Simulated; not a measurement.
# C2H6FInO: one molecule under many settings, part 2 of 2

Gaussian basis; the settings change from run to run. Earlier steps stand in the parts before.

## Step 7: B3LYP5/STO-3G

This run has coordinates scaled by 0.92, a grid of angular degree 23, high accuracy.

Contents of in.yaml:

```yaml
crystal:
  periodic: [false, false, false]
  atoms:
    - {symbol: C, position_ang: [0.803069, 1.070845, 0.532831]}
    - {symbol: C, position_ang: [-0.522062, 0.708524, 0.268508]}
    - {symbol: In, position_ang: [-0.763918, -1.079342, -0.528843]}
    - {symbol: O, position_ang: [0.352875, -2.429392, -1.017497]}
    - {symbol: F, position_ang: [-2.425559, -1.644726, -0.919830]}
    - {symbol: H, position_ang: [1.364530, 1.086709, -0.300526]}
    - {symbol: H, position_ang: [0.846119, 1.992090, 0.936843]}
    - {symbol: H, position_ang: [1.245105, 0.442643, 1.180868]}
    - {symbol: H, position_ang: [-0.963250, 1.346963, -0.370089]}
    - {symbol: H, position_ang: [-1.081789, 0.706224, 1.103249]}
    - {symbol: H, position_ang: [1.205047, -2.252978, -0.866562]}
basis:
  gaussian: {orbitals: STO-3G, final_grid: {core_spheres: 8, valence_spheres: 7, degree: 23}}
hamiltonian: {xc: {name: B3LYP5}}
accuracy: high
output: {forces: true}
```

Run with:

```
> dft run in.yaml --threads 4 --pin off --events-out ev --progress --plain --max-ram 10444MiB
```

What it wrote (excerpt; [...] marks lines left out):

```text
Functional definition: B3LYP5
  name "B3LYP5"
  cite "Stephens, Devlin, Chabalowski & Frisch, J. Phys. Chem. 98, 11623 (1994) doi:10.1021/j100096a001"
  cite "Becke, Phys. Rev. A 38, 3098 (1988) doi:10.1103/PhysRevA.38.3098"
  cite "Lee, Yang & Parr, Phys. Rev. B 37, 785 (1988) doi:10.1103/PhysRevB.37.785"
  cite "Vosko, Wilk & Nusair, Can. J. Phys. 58, 1200 (1980) doi:10.1139/p80-159"
[...]
1116 factors; integrals over basis functions are off by at most 5.0e-9 eV
[...]
mean field -161524.45182521 eV, -5935.9141193706 hartree, gradient 2.1e-8 eV, S^2 0.000000; 0 other end points of the search recorded, 0 dependent functions left out
[...]
reference -161524.45186258 eV, -5935.9141207441 hartree; 42, 42 occupied and 11, 11 virtual orbitals, 1116 factors
Total energy: -161524.45186258 eV, -5935.9141207441 hartree
[...]
Atom 1 at    -0.522062     0.708524     0.268508 Å, force    -2.283057    -5.422417    -2.542446 eV/Å
Atom 2 at    -0.763918    -1.079342    -0.528843 Å, force     1.328141     1.183141     0.631860 eV/Å
Atom 3 at     0.352875    -2.429392    -1.017497 Å, force    -8.812098    -2.718795    -1.949920 eV/Å
Atom 4 at    -2.425559    -1.644726    -0.919830 Å, force    -2.299146    -1.002062    -0.635493 eV/Å
Atom 5 at     1.364530     1.086709    -0.300526 Å, force     2.832199     0.135487    -3.972803 eV/Å
Atom 6 at     0.846119     1.992090     0.936843 Å, force     0.558562     4.535405     2.016764 eV/Å
Atom 7 at     1.245105     0.442643     1.180868 Å, force     2.256883    -2.963065     3.153347 eV/Å
Atom 8 at    -0.963250     1.346963    -0.370089 Å, force    -1.957016     3.340992    -2.722095 eV/Å
Atom 9 at    -1.081789     0.706224     1.103249 Å, force    -2.499066     0.416436     3.996437 eV/Å
Atom 10 at     1.205047    -2.252978    -0.866562 Å, force     9.577539     1.671288     1.561281 eV/Å
Dipole moment:     0.267686     0.139081     0.084094 e Å
```

Run time: 1.2 s. Hardware: 4 threads of Arm Neoverse V2, shared host.

Largest force 9.847 eV/Å, dipole 1.50 D.

## Step 8: RPBE/def2-mTZVPP

Contents of in.yaml:

```yaml
crystal:
  periodic: [false, false, false]
  atoms:
    - {symbol: C, position_ang: [0.872901, 1.163962, 0.579164]}
    - {symbol: C, position_ang: [-0.567459, 0.770135, 0.291857]}
    - {symbol: In, position_ang: [-0.830345, -1.173198, -0.574829]}
    - {symbol: O, position_ang: [0.383559, -2.640644, -1.105975]}
    - {symbol: F, position_ang: [-2.636477, -1.787746, -0.999816]}
    - {symbol: H, position_ang: [1.483185, 1.181205, -0.326659]}
    - {symbol: H, position_ang: [0.919695, 2.165316, 1.018308]}
    - {symbol: H, position_ang: [1.353375, 0.481133, 1.283552]}
    - {symbol: H, position_ang: [-1.047011, 1.464091, -0.402271]}
    - {symbol: H, position_ang: [-1.175857, 0.767635, 1.199184]}
    - {symbol: H, position_ang: [1.309834, -2.448889, -0.941916]}
basis:
  gaussian: {orbitals: def2-mTZVPP}
hamiltonian: {xc: {name: RPBE}}
```

Launched as before.

What it wrote:

```text
Functional definition: RPBE
  name "RPBE"
  cite "Hammer, Hansen & Nørskov, Phys. Rev. B 59, 7413 (1999) doi:10.1103/PhysRevB.59.7413"
  cite "Perdew, Burke & Ernzerhof, Phys. Rev. Lett. 77, 3865 (1996) doi:10.1103/PhysRevLett.77.3865"
  parameter kappa = 0.804
  parameter beta = 0.06672455060314922
  exchange = rpbe_x(kappa = kappa, mu = beta*pi^2/3)
  correlation = pbe_c(beta = beta)
1383 factors; their error is unknown
mean field evaluation 1: about -12094.0356 eV, gradient 1.0e2 eV
mean field evaluation 2: about -11983.9980 eV, gradient 2.3e2 eV
mean field evaluation 4: about -12114.1496 eV, gradient 2.0e1 eV
mean field evaluation 8: about -12115.0800 eV, gradient 4.2e-1 eV
mean field evaluation 16: about -12115.0649 eV, gradient 3.0e-4 eV
mean field -12115.06494714 eV, -445.2204249213 hartree, gradient 6.8e-5 eV, S^2 0.000000; 0 other end points of the search recorded, 0 dependent functions left out
reference -12115.06501875 eV, -445.2204275529 hartree; 28, 28 occupied and 124, 124 virtual orbitals, 1383 factors
Total energy: -12115.06501875 eV, -445.2204275529 hartree
```

It took 1.3 s on 4 threads of Arm Neoverse V2, shared host.

## Step 9: HSE06/def2-mTZVP

This run has unrestricted orbitals, atoms shaken by 0.03 Å.

Contents of in.yaml:

```yaml
crystal:
  periodic: [false, false, false]
  atoms:
    - {symbol: C, position_ang: [0.898062, 1.154772, 0.568318]}
    - {symbol: C, position_ang: [-0.554672, 0.748118, 0.281332]}
    - {symbol: In, position_ang: [-0.832411, -1.205097, -0.577731]}
    - {symbol: O, position_ang: [0.389403, -2.614734, -1.153548]}
    - {symbol: F, position_ang: [-2.663872, -1.803275, -0.969228]}
    - {symbol: H, position_ang: [1.450200, 1.204465, -0.372897]}
    - {symbol: H, position_ang: [0.906062, 2.111868, 0.982020]}
    - {symbol: H, position_ang: [1.327584, 0.472002, 1.261428]}
    - {symbol: H, position_ang: [-0.990445, 1.459708, -0.380733]}
    - {symbol: H, position_ang: [-1.180662, 0.753908, 1.231756]}
    - {symbol: H, position_ang: [1.324282, -2.399123, -0.961449]}
basis:
  gaussian: {orbitals: def2-mTZVP}
magnetization: {spin_polarized: true, initial_magnetization: 0}
hamiltonian: {xc: {name: HSE06}}
```

Same command.

What it wrote (excerpt; [...] marks lines left out):

```text
Functional definition: HSE06
  name "HSE06"
  cite "Heyd, Scuseria & Ernzerhof, J. Chem. Phys. 118, 8207 (2003) doi:10.1063/1.1564060"
  cite "Krukau, Vydrov, Izmaylov & Scuseria, J. Chem. Phys. 125, 224106 (2006) doi:10.1063/1.2404663"
  cite "Heyd & Scuseria, J. Chem. Phys. 120, 7274 (2004) doi:10.1063/1.1668634"
  cite "Ernzerhof & Perdew, J. Chem. Phys. 109, 3313 (1998) doi:10.1063/1.476928"
  cite "Perdew, Burke & Ernzerhof, Phys. Rev. Lett. 77, 3865 (1996) doi:10.1103/PhysRevLett.77.3865"
  parent pbe
[...]
  # The whole range is PBE's own exchange, as in plane waves. The composition of these papers is wPBEh.
[...]
1362 factors; their error is unknown
136 factors; integrals over basis functions are off by at most 3.8e-7 eV
[...]
mean field -12105.29254127 eV, -444.8612956296 hartree, gradient 4.0e-5 eV, S^2 0.000000; 0 other end points of the search recorded, 0 dependent functions left out
reference -12105.29261033 eV, -444.8612981675 hartree; 28, 28 occupied and 107, 107 virtual orbitals, 1362 factors
Total energy: -12105.29261033 eV, -444.8612981675 hartree
```

Wall time 3.2 s (4 threads of Arm Neoverse V2, shared host); peak memory 0.52 GiB.

⟨S²⟩ 0.000.

## Step 10: BHLYP/def2-SVPD

This run has multiplicity 3, atoms shaken by 0.15 Å, finite nuclei, high accuracy.

Contents of in.yaml:

```yaml
crystal:
  periodic: [false, false, false]
  atoms:
    - {symbol: C, position_ang: [0.910306, 0.946069, 0.552461]}
    - {symbol: C, position_ang: [-0.436991, 0.688808, 0.236289]}
    - {symbol: In, position_ang: [-0.883391, -1.164877, -0.496062]}
    - {symbol: O, position_ang: [0.209946, -2.693536, -1.188248]}
    - {symbol: F, position_ang: [-2.445053, -1.643836, -0.858391]}
    - {symbol: H, position_ang: [1.465579, 1.163043, -0.441949]}
    - {symbol: H, position_ang: [1.137222, 1.867262, 0.803309]}
    - {symbol: H, position_ang: [1.263086, 0.599351, 1.360320]}
    - {symbol: H, position_ang: [-1.475994, 1.428544, -0.015141]}
    - {symbol: H, position_ang: [-1.196726, 0.591827, 0.944324]}
    - {symbol: H, position_ang: [1.322023, -2.244526, -1.101505]}
basis:
  gaussian: {orbitals: def2-SVPD, nuclear_model: gaussian}
magnetization: {spin_polarized: true, initial_magnetization: 2}
hamiltonian: {xc: {name: BHLYP}}
accuracy: high
output: {forces: true}
```

The command is unchanged.

What it wrote (excerpt; [...] marks lines left out):

```text
Functional definition: BHLYP
  name "BHLYP"
  cite "Becke, J. Chem. Phys. 98, 1372 (1993) doi:10.1063/1.464304"
  cite "Becke, Phys. Rev. A 38, 3098 (1988) doi:10.1103/PhysRevA.38.3098"
  cite "Lee, Yang & Parr, Phys. Rev. B 37, 785 (1988) doi:10.1103/PhysRevB.37.785"
[...]
3501 factors; integrals over basis functions are off by at most 3.4e-9 eV
[...]
mean field -12089.24800199 eV, -444.2716696864 hartree, gradient 2.5e-8 eV, S^2 2.005472; 4 other end points of the search recorded, 0 dependent functions left out
[...]
reference -12089.24803279 eV, -444.2716708185 hartree; 29, 27 occupied and 137, 139 virtual orbitals, 3501 factors
Total energy: -12089.24803279 eV, -444.2716708185 hartree
Atom 0 at     0.910306     0.946069     0.552461 Å, force    -0.216124     2.972407    -8.419160 eV/Å
Atom 1 at    -0.436991     0.688808     0.236289 Å, force    -6.606545     1.421017    -1.705653 eV/Å
Atom 2 at    -0.883391    -1.164877    -0.496062 Å, force    10.452274     4.827432     3.006923 eV/Å
Atom 3 at     0.209946    -2.693536    -1.188248 Å, force     2.737406    -2.401190    -1.261625 eV/Å
Atom 4 at    -2.445053    -1.643836    -0.858391 Å, force   -12.733940    -3.942545    -2.934821 eV/Å
Atom 5 at     1.465579     1.163043    -0.441949 Å, force     0.226998    -2.196917     1.631744 eV/Å
Atom 6 at     1.137222     1.867262     0.803309 Å, force    -0.182558     6.018920     1.735425 eV/Å
Atom 7 at     1.263086     0.599351     1.360320 Å, force     3.426124    -4.764208     5.481675 eV/Å
Atom 8 at    -1.475994     1.428544    -0.015141 Å, force     3.883572    -0.371843    -1.215753 eV/Å
Atom 9 at    -1.196726     0.591827     0.944324 Å, force    -0.168130    -1.129931     3.722125 eV/Å
Atom 10 at     1.322023    -2.244526    -1.101505 Å, force    -0.819076    -0.433144    -0.040879 eV/Å
Dipole moment:     0.077809     0.441932     0.271526 e Å
```

Wall time 31 s (4 threads of Arm Neoverse V2, shared host); peak memory 1.2 GiB.

Largest force 13.650 eV/Å, dipole 2.52 D, ⟨S²⟩ 2.005.

## Step 11: The runs in one table

| level | charge | multiplicity | geometry | functions | energy (eV) | time |
| --- | --- | --- | --- | --- | --- | --- |
| MP2/def2-TZVPP | 0 | 3 | shaken | 258 | -12070.818 | 81 s |
| HSE06/x2c-TZVPPall | 0 | 1 | relaxed | 268 | -166960.127 | 6.5 s |
| PBEsol/def2-TZVP | 0 | 1 | scaled | 210 | -12075.351 | 12 s |
| RPBE/def2-SVP | 0 | 1 | relaxed | 112 | -12107.132 | 0.8 s |
| B3LYP/def2-SVP | 0 | 1 | relaxed | 112 | -12111.512 | 3.8 s |
| B3LYP5/STO-3G | 0 | 1 | scaled | 53 | -161524.452 | 1.2 s |
| RPBE/def2-mTZVPP | 0 | 1 | relaxed | 152 | -12115.065 | 1.3 s |
| HSE06/def2-mTZVP | 0 | 1 | shaken | 135 | -12105.293 | 3.2 s |
| BHLYP/def2-SVPD | 0 | 3 | shaken | 166 | -12089.248 | 31 s |

## Step 12: What came out

The summary covers parts 1 to 2.

```
                                         quantity                 value
                                             runs                     9
                                         quickest  RPBE/def2-SVP, 0.8 s
                                          slowest  MP2/def2-TZVPP, 81 s
spread of total energies, same state and geometry           154853.0 eV
```

MP2/def2-TZVPP took 101 times as long as RPBE/def2-SVP. The jobs differ in tasks and options as well as level. Total energies at one charge and spin differ by 154853 eV between levels, so only differences within one level mean anything. Some of these runs are scalar-relativistic and others not, which shifts the totals of all-electron atoms past neon by several eV an atom and more; core potentials, where a basis has them, take the core out of the total altogether. At the PBE0-D4/def2-TZVP geometry and in the same state, the sound runs without point charges leave forces up to 0.13 eV/Å (HSE06/x2c-TZVPPall), against 9.8 eV/Å where the atoms were moved.
